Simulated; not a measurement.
# Al2BC3: one candidate of a structure search, part 4 of 4

Where does this trial cell of Al2BC3 go when cell and atoms are let free?

DFT PBE, scalar-relativistic, plane waves, PAW. The steps go on from the part before.

## Step 7: Relaxation on the finer mesh

The end of the coarse run is made exact in the group found at a tolerance of 0.06 Å and reduced to its primitive cell.

input.yaml

```yaml
crystal:
  lattice:
    - [4.1846983068, 0.0, 0.0]
    - [0.0, 4.1846983068, 0.0]
    - [0.0, 0.0, 3.0828362999]
  atoms:
    - { symbol: Al, position: [0.0, 0.5, 0.162827593] }
    - { symbol: Al, position: [0.5, 0.0, 0.837172407] }
    - { symbol: B, position: [0.0, 0.0, 0.5] }
    - { symbol: C, position: [0.5, 0.5, 0.0] }
    - { symbol: C, position: [0.0, 0.0, 0.0] }
    - { symbol: C, position: [0.5, 0.5, 0.5] }
basis:
  ecutwfc: 420
kpoints:
  mp_grid: { grid: [10, 10, 12] }
hamiltonian:
  xc: pbe
scf:
  occupations: { method: gaussian, width: 0.1 }
output:
  forces: true
  stress: true
  eigenvalues: true
relax:
  adjacent_minimum: "off"
  f_tol: 0.01
  max_steps: 80
  cell: { stress_tol: 0.05 }
```

Started as:

```
> dft run input.yaml --threads 1 --pin off --max-ram 2560MiB --backend cpu --events-out ev --progress --plain --runs-dir out
```

Standard output:

```text
Warning: RAYON_NUM_THREADS=1 ignored (pool sized by the plan → 1); use --threads N
Engine: dft, x86_64-unknown-linux-gnu
Pseudopotentials: kind: paw
Pseudopotential: Al, paw, valence charge 3, recommended cutoff 420 eV (normal), Al.paw
Pseudopotential: B, paw, valence charge 3, recommended cutoff 420 eV (normal), B.paw
Pseudopotential: C, paw, valence charge 4, recommended cutoff 420 eV (normal), C.paw
Functional definition: PBE
  parameter kappa = 0.804
  parameter beta = 0.06672455060314922
  exchange = pbe_x(kappa = kappa, mu = beta*pi^2/3)
  correlation = pbe_c(beta = beta)
Crystal: 6 atoms, lattice volume = 53.986 Å³
Basis set: ecut = 420 eV, 1051 PW (Γ), exchange–correlation on 60×60×48 points (8 copies of the dense FFT grid, shifted against one another)
Bands: 17, of which v1, the nominal top of the filled ones, is band 11 counted from 1 (10 counted from 0)
Symmetry: 8 space group operations
Space group: P-4m2 (ITA 115), of the structure as read, at distance tolerance 3.8e-5 Å
k-points: 147 of 1200 (time reversal used)
Non-local potential: Al, projectors of the file, l = 0: 2, l = 1: 2, l = 2: 1
Non-local potential: B, projectors of the file, l = 0: 2, l = 1: 2, l = 2: 1
Non-local potential: C, projectors of the file, l = 0: 2, l = 1: 2, l = 2: 1
PAW form: soft (Blöchl's): semilocal exchange-correlation on the pseudo side does not see the compensation charge
PAW one-centre angular grid: Al, 110 points (default); XC on 64 Gauss nodes
PAW one-centre angular grid: B, 110 points (default); XC on 64 Gauss nodes
PAW one-centre angular grid: C, 110 points (default); XC on 64 Gauss nodes
Initial density: superposition of atomic densities (neutral atoms: chi_scale 0, normalization atom), corrected by the library's trained network
Initial wavefunctions: pseudopotential atomic-orbital guess
Functional: x = pbe(κ = 0.804, μ = 0.2195149727645171), c = pbe(β = 0.06672455060314922)
SCF iter   1: F=—  HF=-1977.493634 eV  |F-HF|=—  |Δ(HF+E_count)|=         —  Δρ=1.28e-2  dr2=1.30e-1  ethr=1.77e-3  ⟨swp⟩=6.6  Hψ=14866  notcnv=0  defer=11
preconditioner: auto → Kerker (q_TF=auto, 2.331 Å⁻¹)  [metal: Δε(μ)=0.007 eV  Ē_g=11.329 eV  σ=0.100 eV  W_gap=0.04  n_scr=10 (ndim 8)  ℏωp=23.2 eV  f_vac=0.000  D(μ)=1.68/eV (n_scr^D=10)]
SCF iter   2: F=—  HF=-1977.466305 eV  |F-HF|=—  |Δ(HF+E_count)|=   2.73e-2  Δρ=5.15e-3  dr2=1.88e-2  ethr=6.19e-4  ⟨swp⟩=1.6  Hψ=3829  notcnv=0  defer=43
SCF iter   3: F=—  HF=-1977.462171 eV  |F-HF|=—  |Δ(HF+E_count)|=   4.13e-3  Δρ=2.01e-3  dr2=2.33e-3  ethr=8.97e-5  ⟨swp⟩=2.0  Hψ=3586  notcnv=0  defer=43
SCF iter   4: F=—  HF=-1977.461676 eV  |F-HF|=—  |Δ(HF+E_count)|=   4.95e-4  Δρ=5.11e-4  dr2=2.02e-4  ethr=1.11e-5  ⟨swp⟩=2.1  Hψ=3569  notcnv=0  defer=43
SCF iter   5: F=—  HF=-1977.461625 eV  |F-HF|=—  |Δ(HF+E_count)|=   5.01e-5  Δρ=1.30e-4  dr2=7.31e-6  ethr=9.63e-7  ⟨swp⟩=2.6  Hψ=3705  notcnv=0  defer=43
SCF iter   6: F=—  HF=-1977.461907 eV  |F-HF|=—  |Δ(HF+E_count)|=   2.81e-4  Δρ=3.23e-5  dr2=5.66e-7  ethr=3.48e-8  ⟨swp⟩=2.3  Hψ=3891  notcnv=0  defer=44
SCF iter   7: F=-1977.461907 eV  HF=-1977.461907 eV  |F-HF|=3.87e-9  |Δ(HF+E_count)|=   1.20e-7  Δρ=5.85e-6  dr2=1.35e-8  ethr=4.76e-10  ⟨swp⟩=9.2  Hψ=13426  notcnv=0
SCF 1 converged in 7 iterations: F = -1977.461907 eV  dr2 = 1.35e-8
relax step   1: F+E_penalty+E_count = -1977.46190672 eV  Δ(F+E_penalty+E_count) = +0.000e0 eV  max|allowed force component| = 2.433e-2 eV/Å  Δτ_max = 0.0000 Å  P = +0.003 GPa  Ω = 53.986 Å³  (7 SCF iters, dr2 threshold 1.00e-7 eV, accepted)
Crystal: 6 atoms, lattice volume = 54.042 Å³
Basis set: ecut = 420 eV, 1055 PW (Γ), exchange–correlation on 60×60×48 points (8 copies of the dense FFT grid, shifted against one another)
Initial density: handed on by an earlier stage of this run
Initial wavefunctions: those handed on with the density
iter 1 solved again at ethr=1.97e-6 eV; its pass at ethr=3.10e-3 eV (dr2=4.13e-4 eV) is discarded
SCF iter   1: F=—  HF=-1977.463521 eV  |F-HF|=—  |Δ(HF+E_count)|=         —  Δρ=7.87e-4  dr2=4.18e-4  ethr=1.97e-6  ⟨swp⟩=2.6  Hψ=14869  notcnv=0
preconditioner: auto → Kerker (q_TF=auto, 2.331 Å⁻¹)  [metal: Δε(μ)=0.010 eV  Ē_g=11.367 eV  σ=0.100 eV  W_gap=0.06  n_scr=10 (ndim 8)  ℏωp=23.1 eV  f_vac=0.000  D(μ)=1.62/eV (n_scr^D=10)]
SCF iter   2: F=—  HF=-1977.463712 eV  |F-HF|=—  |Δ(HF+E_count)|=   1.91e-4  Δρ=3.69e-4  dr2=6.77e-5  ethr=1.97e-6  ⟨swp⟩=1.7  Hψ=3372  notcnv=0
SCF iter   3: F=—  HF=-1977.463693 eV  |F-HF|=—  |Δ(HF+E_count)|=   1.80e-5  Δρ=1.20e-4  dr2=8.43e-6  ethr=3.23e-7  ⟨swp⟩=1.0  Hψ=2508  notcnv=0
SCF iter   4: F=-1977.463691 eV  HF=-1977.463691 eV  |F-HF|=1.70e-7  |Δ(HF+E_count)|=   2.23e-6  Δρ=2.70e-5  dr2=3.71e-7  ethr=2.86e-9  ⟨swp⟩=3.9  Hψ=11562  notcnv=0
SCF 2 converged in 4 iterations: F = -1977.463691 eV  dr2 = 3.71e-7
relax step   2: F+E_penalty+E_count = -1977.46369109 eV  Δ(F+E_penalty+E_count) = -1.784e-3 eV  max|allowed force component| = 1.531e-2 eV/Å  Δτ_max = 0.0010 Å  P = +0.013 GPa  Ω = 54.042 Å³  energy of the carried Pulay correction = -1.236e-4 eV  (4 SCF iters, dr2 threshold 6.00e-7 eV, accepted)
Crystal: 6 atoms, lattice volume = 54.230 Å³
iter 1 solved again at ethr=1.22e-5 eV; its pass at ethr=3.10e-3 eV (dr2=2.57e-3 eV) is discarded
SCF iter   1: F=—  HF=-1977.465105 eV  |F-HF|=—  |Δ(HF+E_count)|=         —  Δρ=2.10e-3  dr2=2.62e-3  ethr=1.22e-5  ⟨swp⟩=2.5  Hψ=15637  notcnv=0
preconditioner: auto → Kerker (q_TF=auto, 2.329 Å⁻¹)  [metal: Δε(μ)=0.039 eV  Ē_g=11.370 eV  σ=0.100 eV  W_gap=0.21  n_scr=10 (ndim 8)  ℏωp=23.1 eV  f_vac=0.000  D(μ)=1.42/eV (n_scr^D=10)]
SCF iter   2: F=—  HF=-1977.464549 eV  |F-HF|=—  |Δ(HF+E_count)|=   5.55e-4  Δρ=1.08e-3  dr2=5.51e-4  ethr=1.22e-5  ⟨swp⟩=1.1  Hψ=2573  notcnv=0
SCF iter   3: F=—  HF=-1977.464655 eV  |F-HF|=—  |Δ(HF+E_count)|=   1.05e-4  Δρ=3.14e-4  dr2=6.67e-5  ethr=2.62e-6  ⟨swp⟩=1.1  Hψ=2635  notcnv=0
SCF iter   4: F=—  HF=-1977.464637 eV  |F-HF|=—  |Δ(HF+E_count)|=   1.79e-5  Δρ=1.01e-4  dr2=5.93e-6  ethr=3.17e-7  ⟨swp⟩=2.2  Hψ=3729  notcnv=0
SCF iter   5: F=-1977.464636 eV  HF=-1977.464636 eV  |F-HF|=1.73e-7  |Δ(HF+E_count)|=   1.06e-6  Δρ=3.35e-5  dr2=4.87e-7  ethr=2.86e-9  ⟨swp⟩=3.9  Hψ=11708  notcnv=0
SCF 3 converged in 5 iterations: F = -1977.464636 eV  dr2 = 4.87e-7
relax step   3: F+E_penalty+E_count = -1977.46463552 eV  Δ(F+E_penalty+E_count) = -9.444e-4 eV  max|allowed force component| = 8.183e-3 eV/Å  Δτ_max = 0.0015 Å  P = +0.105 GPa  Ω = 54.230 Å³  energy of the carried Pulay correction = -5.367e-4 eV  (5 SCF iters, dr2 threshold 6.00e-7 eV, accepted)
Crystal: 6 atoms, lattice volume = 54.180 Å³
iter 1 solved again at ethr=9.21e-7 eV; its pass at ethr=3.10e-3 eV (dr2=1.93e-4 eV) is discarded
SCF iter   1: F=—  HF=-1977.464984 eV  |F-HF|=—  |Δ(HF+E_count)|=         —  Δρ=6.26e-4  dr2=2.05e-4  ethr=9.21e-7  ⟨swp⟩=2.4  Hψ=14987  notcnv=0
preconditioner: auto → Kerker (q_TF=auto, 2.330 Å⁻¹)  [metal: Δε(μ)=0.043 eV  Ē_g=11.372 eV  σ=0.100 eV  W_gap=0.24  n_scr=10 (ndim 8)  ℏωp=23.1 eV  f_vac=0.000  D(μ)=1.43/eV (n_scr^D=10)]
SCF iter   2: F=—  HF=-1977.465210 eV  |F-HF|=—  |Δ(HF+E_count)|=   2.25e-4  Δρ=3.25e-4  dr2=4.42e-5  ethr=9.21e-7  ⟨swp⟩=1.1  Hψ=2631  notcnv=0
SCF iter   3: F=—  HF=-1977.465197 eV  |F-HF|=—  |Δ(HF+E_count)|=   1.33e-5  Δρ=8.74e-5  dr2=5.00e-6  ethr=2.11e-7  ⟨swp⟩=1.2  Hψ=2780  notcnv=0
SCF iter   4: F=-1977.465195 eV  HF=-1977.465195 eV  |F-HF|=1.89e-7  |Δ(HF+E_count)|=   1.36e-6  Δρ=2.65e-5  dr2=4.06e-7  ethr=2.86e-9  ⟨swp⟩=4.0  Hψ=11604  notcnv=0
SCF 4 converged in 4 iterations: F = -1977.465195 eV  dr2 = 4.06e-7
relax step   4: F+E_penalty+E_count = -1977.46519511 eV  Δ(F+E_penalty+E_count) = -5.596e-4 eV  max|allowed force component| = 8.116e-4 eV/Å  Δτ_max = 0.0004 Å  P = +0.034 GPa  Ω = 54.180 Å³  energy of the carried Pulay correction = -4.255e-4 eV  (4 SCF iters, dr2 threshold 6.00e-7 eV, accepted)
Crystal: 6 atoms, lattice volume = 54.187 Å³
iter 1 solved again at ethr=1.26e-8 eV; its pass at ethr=3.10e-3 eV (dr2=2.64e-6 eV) is discarded
SCF iter   1: F=—  HF=-1977.464912 eV  |F-HF|=—  |Δ(HF+E_count)|=         —  Δρ=6.31e-5  dr2=2.81e-6  ethr=1.26e-8  ⟨swp⟩=1.6  Hψ=14195  notcnv=0
preconditioner: auto → Kerker (q_TF=auto, 2.330 Å⁻¹)  [metal: Δε(μ)=0.043 eV  Ē_g=11.369 eV  σ=0.100 eV  W_gap=0.23  n_scr=10 (ndim 8)  ℏωp=23.1 eV  f_vac=0.000  D(μ)=1.43/eV (n_scr^D=10)]
SCF iter   2: F=—  HF=-1977.465181 eV  |F-HF|=—  |Δ(HF+E_count)|=   2.69e-4  Δρ=2.79e-5  dr2=4.68e-7  ethr=1.26e-8  ⟨swp⟩=2.2  Hψ=3879  notcnv=0
SCF iter   3: F=—  HF=-1977.465181 eV  |F-HF|=—  |Δ(HF+E_count)|=   1.13e-7  Δρ=1.10e-5  dr2=7.46e-8  ethr=2.23e-9  ⟨swp⟩=1.3  Hψ=2940  notcnv=0
SCF iter   4: F=-1977.465181 eV  HF=-1977.465181 eV  |F-HF|=1.30e-9  |Δ(HF+E_count)|=   1.60e-8  Δρ=2.30e-6  dr2=3.26e-9  ethr=1.03e-10  ⟨swp⟩=4.1  Hψ=7609  notcnv=0
SCF 5 converged in 4 iterations: F = -1977.465181 eV  dr2 = 3.26e-9
relax step   5: F+E_penalty+E_count = -1977.46518091 eV  Δ(F+E_penalty+E_count) = +1.420e-5 eV  max|allowed force component| = 9.360e-4 eV/Å  Δτ_max = 0.0001 Å  P = -0.006 GPa  Ω = 54.187 Å³  energy of the carried Pulay correction = -4.419e-4 eV  (4 SCF iters, dr2 threshold 2.16e-8 eV, accepted)
Initial wavefunctions: pseudopotential atomic-orbital guess (no wavefunctions were taken with the density)
iter 1 solved again at ethr=1.85e-8 eV; its pass at ethr=3.10e-3 eV (dr2=3.89e-6 eV) is discarded
SCF iter   1: F=—  HF=-1977.465486 eV  |F-HF|=—  |Δ(HF+E_count)|=         —  Δρ=3.82e-5  dr2=1.06e-7  ethr=1.85e-8  ⟨swp⟩=3.9  Hψ=22395  notcnv=0
preconditioner: auto → Kerker (q_TF=auto, 2.330 Å⁻¹)  [metal: Δε(μ)=0.042 eV  Ē_g=11.369 eV  σ=0.100 eV  W_gap=0.23  n_scr=10 (ndim 8)  ℏωp=23.1 eV  f_vac=0.000  D(μ)=1.43/eV (n_scr^D=10)]
SCF iter   2: F=—  HF=-1977.465755 eV  |F-HF|=—  |Δ(HF+E_count)|=   2.70e-4  Δρ=2.03e-5  dr2=3.64e-8  ethr=5.07e-10  ⟨swp⟩=2.1  Hψ=4095  notcnv=0
SCF iter   3: F=—  HF=-1977.465755 eV  |F-HF|=—  |Δ(HF+E_count)|=   1.12e-7  Δρ=4.72e-6  dr2=2.84e-9  ethr=1.74e-10  ⟨swp⟩=2.0  Hψ=4002  notcnv=0
SCF iter   4: F=—  HF=-1977.465755 eV  |F-HF|=—  |Δ(HF+E_count)|=   4.94e-9  Δρ=1.06e-6  dr2=3.65e-10  ethr=1.35e-11  ⟨swp⟩=2.3  Hψ=4089  notcnv=0
SCF iter   5: F=—  HF=-1977.465755 eV  |F-HF|=—  |Δ(HF+E_count)|=  3.32e-11  Δρ=3.65e-7  dr2=6.09e-11  ethr=1.00e-12  ⟨swp⟩=5.8  Hψ=10489  notcnv=0
SCF iter   6: F=-1977.465755 eV  HF=-1977.465755 eV  |F-HF|=2.96e-12  |Δ(HF+E_count)|=  4.32e-12  Δρ=1.30e-7  dr2=8.52e-12  ethr=1.00e-12  ⟨swp⟩=4.0  Hψ=7232  notcnv=0
SCF 6 converged in 6 iterations: F = -1977.465755 eV  dr2 = 8.52e-12
relax step   6: F+E_penalty+E_count = -1977.46575542 eV  Δ(F+E_penalty+E_count) = -5.745e-4 eV  max|allowed force component| = 9.774e-4 eV/Å  Δτ_max = 0.0000 Å  P = +0.005 GPa  Ω = 54.187 Å³  stress off target by 5.05e-2 GPa  SCF on the basis re-selected at this cell (its energy is not comparable with the rows above)  (6 SCF iters)
basis re-selected at this cell: Δ(F+E_penalty+E_count) = -5.745e-4 eV, ΔP = +0.010 GPa vs the last step (what re-selecting the basis moved, of the pressure what is left beyond the Pulay correction that the steps carried, after the strain that the cell walked since its last selection, with what the two solves' SCF thresholds leave and, on support functions, any second-order correction that the steps lacked; it is no measure of the basis error at this ecutwfc). This SCF's stress stands 5.05e-2 GPa from its target on what of the cell is left free (relax.cell.stress_tol is 5.00e-2 GPa) and its largest allowed force component is 9.77e-4 eV/Å (relax.f_tol is 1.00e-2 eV/Å): not within both, so this SCF does not close the relaxation
Crystal: 6 atoms, lattice volume = 54.192 Å³
iter 1 solved again at ethr=4.95e-9 eV; its pass at ethr=3.10e-3 eV (dr2=1.04e-6 eV) is discarded
SCF iter   1: F=—  HF=-1977.465478 eV  |F-HF|=—  |Δ(HF+E_count)|=         —  Δρ=4.61e-5  dr2=1.04e-6  ethr=4.95e-9  ⟨swp⟩=2.4  Hψ=14948  notcnv=0
preconditioner: auto → Kerker (q_TF=auto, 2.330 Å⁻¹)  [metal: Δε(μ)=0.044 eV  Ē_g=11.369 eV  σ=0.100 eV  W_gap=0.24  n_scr=10 (ndim 8)  ℏωp=23.1 eV  f_vac=0.000  D(μ)=1.43/eV (n_scr^D=10)]
SCF iter   2: F=—  HF=-1977.465747 eV  |F-HF|=—  |Δ(HF+E_count)|=   2.69e-4  Δρ=2.23e-5  dr2=2.07e-7  ethr=4.95e-9  ⟨swp⟩=2.0  Hψ=4019  notcnv=0
SCF iter   3: F=—  HF=-1977.465747 eV  |F-HF|=—  |Δ(HF+E_count)|=   4.67e-8  Δρ=7.31e-6  dr2=3.12e-8  ethr=9.85e-10  ⟨swp⟩=1.0  Hψ=2499  notcnv=0
SCF iter   4: F=-1977.465747 eV  HF=-1977.465747 eV  |F-HF|=6.16e-10  |Δ(HF+E_count)|=   8.39e-9  Δρ=1.64e-6  dr2=1.49e-9  ethr=3.03e-11  ⟨swp⟩=4.6  Hψ=7578  notcnv=0
SCF 7 converged in 4 iterations: F = -1977.465747 eV  dr2 = 1.49e-9
relax step   7: F+E_penalty+E_count = -1977.46574706 eV  Δ(F+E_penalty+E_count) = +8.360e-6 eV  max|allowed force component| = 2.975e-4 eV/Å  Δτ_max = 0.0005 Å  P = +0.004 GPa  Ω = 54.192 Å³  energy of the carried Pulay correction = -1.116e-5 eV  (4 SCF iters, dr2 threshold 6.37e-9 eV, accepted)
iter 1 solved again at ethr=2.00e-8 eV; its pass at ethr=3.10e-3 eV (dr2=4.20e-6 eV) is discarded
SCF iter   1: F=—  HF=-1977.465491 eV  |F-HF|=—  |Δ(HF+E_count)|=         —  Δρ=6.36e-6  dr2=2.22e-8  ethr=2.00e-8  ⟨swp⟩=3.9  Hψ=22334  notcnv=0
SCF iter   2: F=—  HF=-1977.465760 eV  |F-HF|=—  |Δ(HF+E_count)|=   2.70e-4  Δρ=3.34e-6  dr2=5.52e-9  ethr=1.06e-10  ⟨swp⟩=3.3  Hψ=4921  notcnv=0
SCF iter   3: F=—  HF=-1977.465760 eV  |F-HF|=—  |Δ(HF+E_count)|=  6.84e-10  Δρ=2.13e-6  dr2=2.18e-9  ethr=2.63e-11  ⟨swp⟩=1.0  Hψ=2508  notcnv=0
SCF iter   4: F=—  HF=-1977.465760 eV  |F-HF|=—  |Δ(HF+E_count)|=  2.95e-10  Δρ=6.01e-7  dr2=1.84e-10  ethr=1.04e-11  ⟨swp⟩=2.4  Hψ=3899  notcnv=0
SCF iter   5: F=-1977.465760 eV  HF=-1977.465760 eV  |F-HF|=3.87e-12  |Δ(HF+E_count)|=  2.34e-11  Δρ=1.34e-7  dr2=7.69e-12  ethr=1.00e-12  ⟨swp⟩=5.7  Hψ=10364  notcnv=0
SCF 8 converged in 5 iterations: F = -1977.465760 eV  dr2 = 7.69e-12
relax step   8: F+E_penalty+E_count = -1977.46576041 eV  Δ(F+E_penalty+E_count) = -1.336e-5 eV  max|allowed force component| = 2.843e-4 eV/Å  Δτ_max = 0.0000 Å  P = +0.004 GPa  Ω = 54.192 Å³  stress off target by 1.10e-2 GPa  SCF on the basis re-selected at this cell (its energy is not comparable with the rows above)  (5 SCF iters)
basis re-selected at this cell: Δ(F+E_penalty+E_count) = -1.336e-5 eV, ΔP = +0.000 GPa vs the last step (what re-selecting the basis moved, of the pressure what is left beyond the Pulay correction that the steps carried, after the strain that the cell walked since its last selection, with what the two solves' SCF thresholds leave and, on support functions, any second-order correction that the steps lacked; it is no measure of the basis error at this ecutwfc). This SCF's stress stands 1.10e-2 GPa from its target on what of the cell is left free (relax.cell.stress_tol is 5.00e-2 GPa) and its largest allowed force component is 2.84e-4 eV/Å (relax.f_tol is 1.00e-2 eV/Å): within both
SCF converged after 5 iterations
Free energy (F): -1977.465760 eV
Harris-Foulkes:  -1977.465760 eV  (|F-HF|=3.87e-12)
Internal energy: -1977.458596 eV  (E = F + TS)
E sigma→0 (E₀):  -1977.462178 eV
Entropy (-TS):   -0.007164 eV (-1.194 meV/atom)
Fermi energy:    11.056675 eV
--- Per-component energies (eV) ---
  E_band       = 66.881285
  E_kinetic    = 366.751251
  E_local      = -318.143494  (includes V_loc(G=0)·N_el)
  E_nonlocal   = 110.655089
  E_hartree    = 106.219692
  E_xc         = -257.049361
  E_vxc        = -276.700196  (∫ρ·V_xc dr)
  E_paw        = -1309.489111  (= ΣΔE_a)
  E_vpaw       = -28.120809  (= ΣTr[D̂ρ^β])
  E_aug_tail   = 0.000016  (compensation charges beyond the density's cutoff)
  E_ewald      = -676.402678
  E_smearing   = -0.007164  (= −TS)
  E_closure    = 0.000000  (closes the sum)
  Σ components = -1977.465760   (vs F -1977.465760, Δ=0.00e0)
--- Forces (eV/Å), atoms counted from 1 ---
  atom   1  Al    -0.00000000    -0.00000000    -0.00028425
  atom   2  Al    -0.00000000    -0.00000000     0.00028425
  atom   3  B      0.00000000     0.00000000     0.00000000
  atom   4  C     -0.00000000     0.00000000    -0.00000000
  atom   5  C      0.00000000     0.00000000    -0.00000000
  atom   6  C     -0.00000000    -0.00000000    -0.00000000
  max |Σ_I F_I| component: 9.54e-17 eV/Å
--- Stress (GPa, compression-positive) ---
        0.010968       0.000000      -0.000000
        0.000000       0.010968      -0.000000
       -0.000000      -0.000000      -0.010544
  P = ⅓ Tr σ = 0.0038 GPa (0.038 kbar)
--- Band table (eV; the first three rows and the last of 147) ---
  k-point 0: bands = ["-6.9689", "-3.5752", "1.9345", "2.0615", "2.0615", "3.5660", "6.1415", "6.1415", "7.7749", "8.5705", "10.1611", "13.7055", "13.7055", "14.2496", "14.8110", "16.7686", "16.7686"]
  k-point 1: bands = ["-6.8863", "-3.5191", "1.5426", "2.1605", "2.1605", "3.3494", "6.2325", "6.2325", "7.8725", "9.0283", "10.3028", "13.1078", "13.1078", "14.4719", "14.9157", "16.3019", "16.3019"]
  k-point 2: bands = ["-6.6397", "-3.3562", "0.6060", "2.4566", "2.4566", "2.7941", "6.5012", "6.5012", "8.1834", "10.0463", "10.7200", "11.7634", "11.7634", "15.0879", "15.2144", "15.2144", "15.2284"]
  k-point 146: bands = ["-3.3756", "-3.0101", "-2.9538", "0.3598", "3.2732", "3.2732", "4.5894", "4.5894", "9.4274", "9.4274", "11.6778", "11.6778", "15.4602", "16.6627", "16.7217", "16.9152", "18.3823"]
--- Relaxed structure (6 steps of the walk, 6 accepted, 2 SCFs on fresh bases) ---
  F+E_penalty+E_count = -1977.46576041 eV   max|allowed force component| = 2.843e-4 eV/Å   (the final SCF, on the basis selected at the relaxed cell)
  cell:  # Å, volume = 54.1916 Å³
    - [4.203846109377912, 0.0, -3.753107895647403e-32]
    - [0.0, 4.203846109377912, 0.0]
    - [-2.764886835292734e-32, 0.0, 3.0664663326880857]
  atoms:
    - { symbol: Al, position: [-8.24581422772257e-34, 0.49999999999999994, 0.16341965596004324] }
    - { symbol: Al, position: [0.49999999999999994, 0.0, 0.8365803440399568] }
    - { symbol: B, position: [-8.821103592447342e-35, 0.0, 0.5] }
    - { symbol: C, position: [0.49999999999999994, 0.49999999999999994, -6.842277657836021e-49] }
    - { symbol: C, position: [-3.758557182868891e-34, 0.0, 5.271098971615262e-82] }
    - { symbol: C, position: [0.49999999999999994, 0.49999999999999994, 0.5] }
```

It took 4.2 min on 1 thread of Intel Xeon at 2.50GHz (Skylake/Cascade Lake), shared host; peak memory 0.47 GiB.

Step by step:

| step | energy from step 1 (eV/cell) | largest force component (eV/Å) | pressure (GPa) | volume (Å³) |
| --- | --- | --- | --- | --- |
| 1 | 0.0000 | 0.0243 | 0.00 | 53.99 |
| 2 | -0.0018 | 0.0153 | 0.01 | 54.04 |
| 3 | -0.0027 | 0.0082 | 0.11 | 54.23 |
| 4 | -0.0033 | 0.0008 | 0.03 | 54.18 |
| 5 | -0.0033 | 0.0009 | -0.01 | 54.19 |
| 6 | -0.0038 | 0.0010 | 0.00 | 54.19 |
| 7 | -0.0038 | 0.0003 | 0.00 | 54.19 |
| 8 | -0.0039 | 0.0003 | 0.00 | 54.19 |

Step 1 is the start. Steps 6, 8 each repeat the geometry before them on a plane-wave basis chosen anew, so the energy can jump there without any move.

|  | before | after | change |
| --- | --- | --- | --- |
| a (Å) | 4.185 | 4.204 | +0.5 % |
| b (Å) | 4.185 | 4.204 | +0.5 % |
| c (Å) | 3.083 | 3.066 | -0.5 % |
| volume (Å³/atom) | 9.00 | 9.03 | +0.4 % |
| shortest distance (Å) | 1.541 | 1.533 | -0.5 % |
| space group (0.01 Å) | P-4m2 | P-4m2 | same |

Forces and stress were held to the start's 8 operations: a distortion of lower symmetry was not tested.

## Step 8: Outcome

What follows sums up all 4 parts. Changes of volume or cell count from the first structure of part 1.

| quantity | value |
| --- | --- |
| symmetry at the end (tolerance 0.05 Å) | space group P-4m2 (No. 115) |
| conventional cell | a = 4.204 Å, b = 4.204 Å, c = 3.066 Å, α = 90.00°, β = 90.00°, γ = 90.00° |
| volume | 9.03 Å³/atom |
| energy over the elements | +1.05 eV/atom |
| gap on the mesh | none (metal) |

What this shows: The space group P-4m2 (No. 115) is kept, and the volume per atom shrinks by 38.5 % from the first guess. With a positive formation energy it can't be a ground state. No finished test with a distortion of lower symmetry is shown, so the end may be a saddle point. Other magnetic orders were not searched.
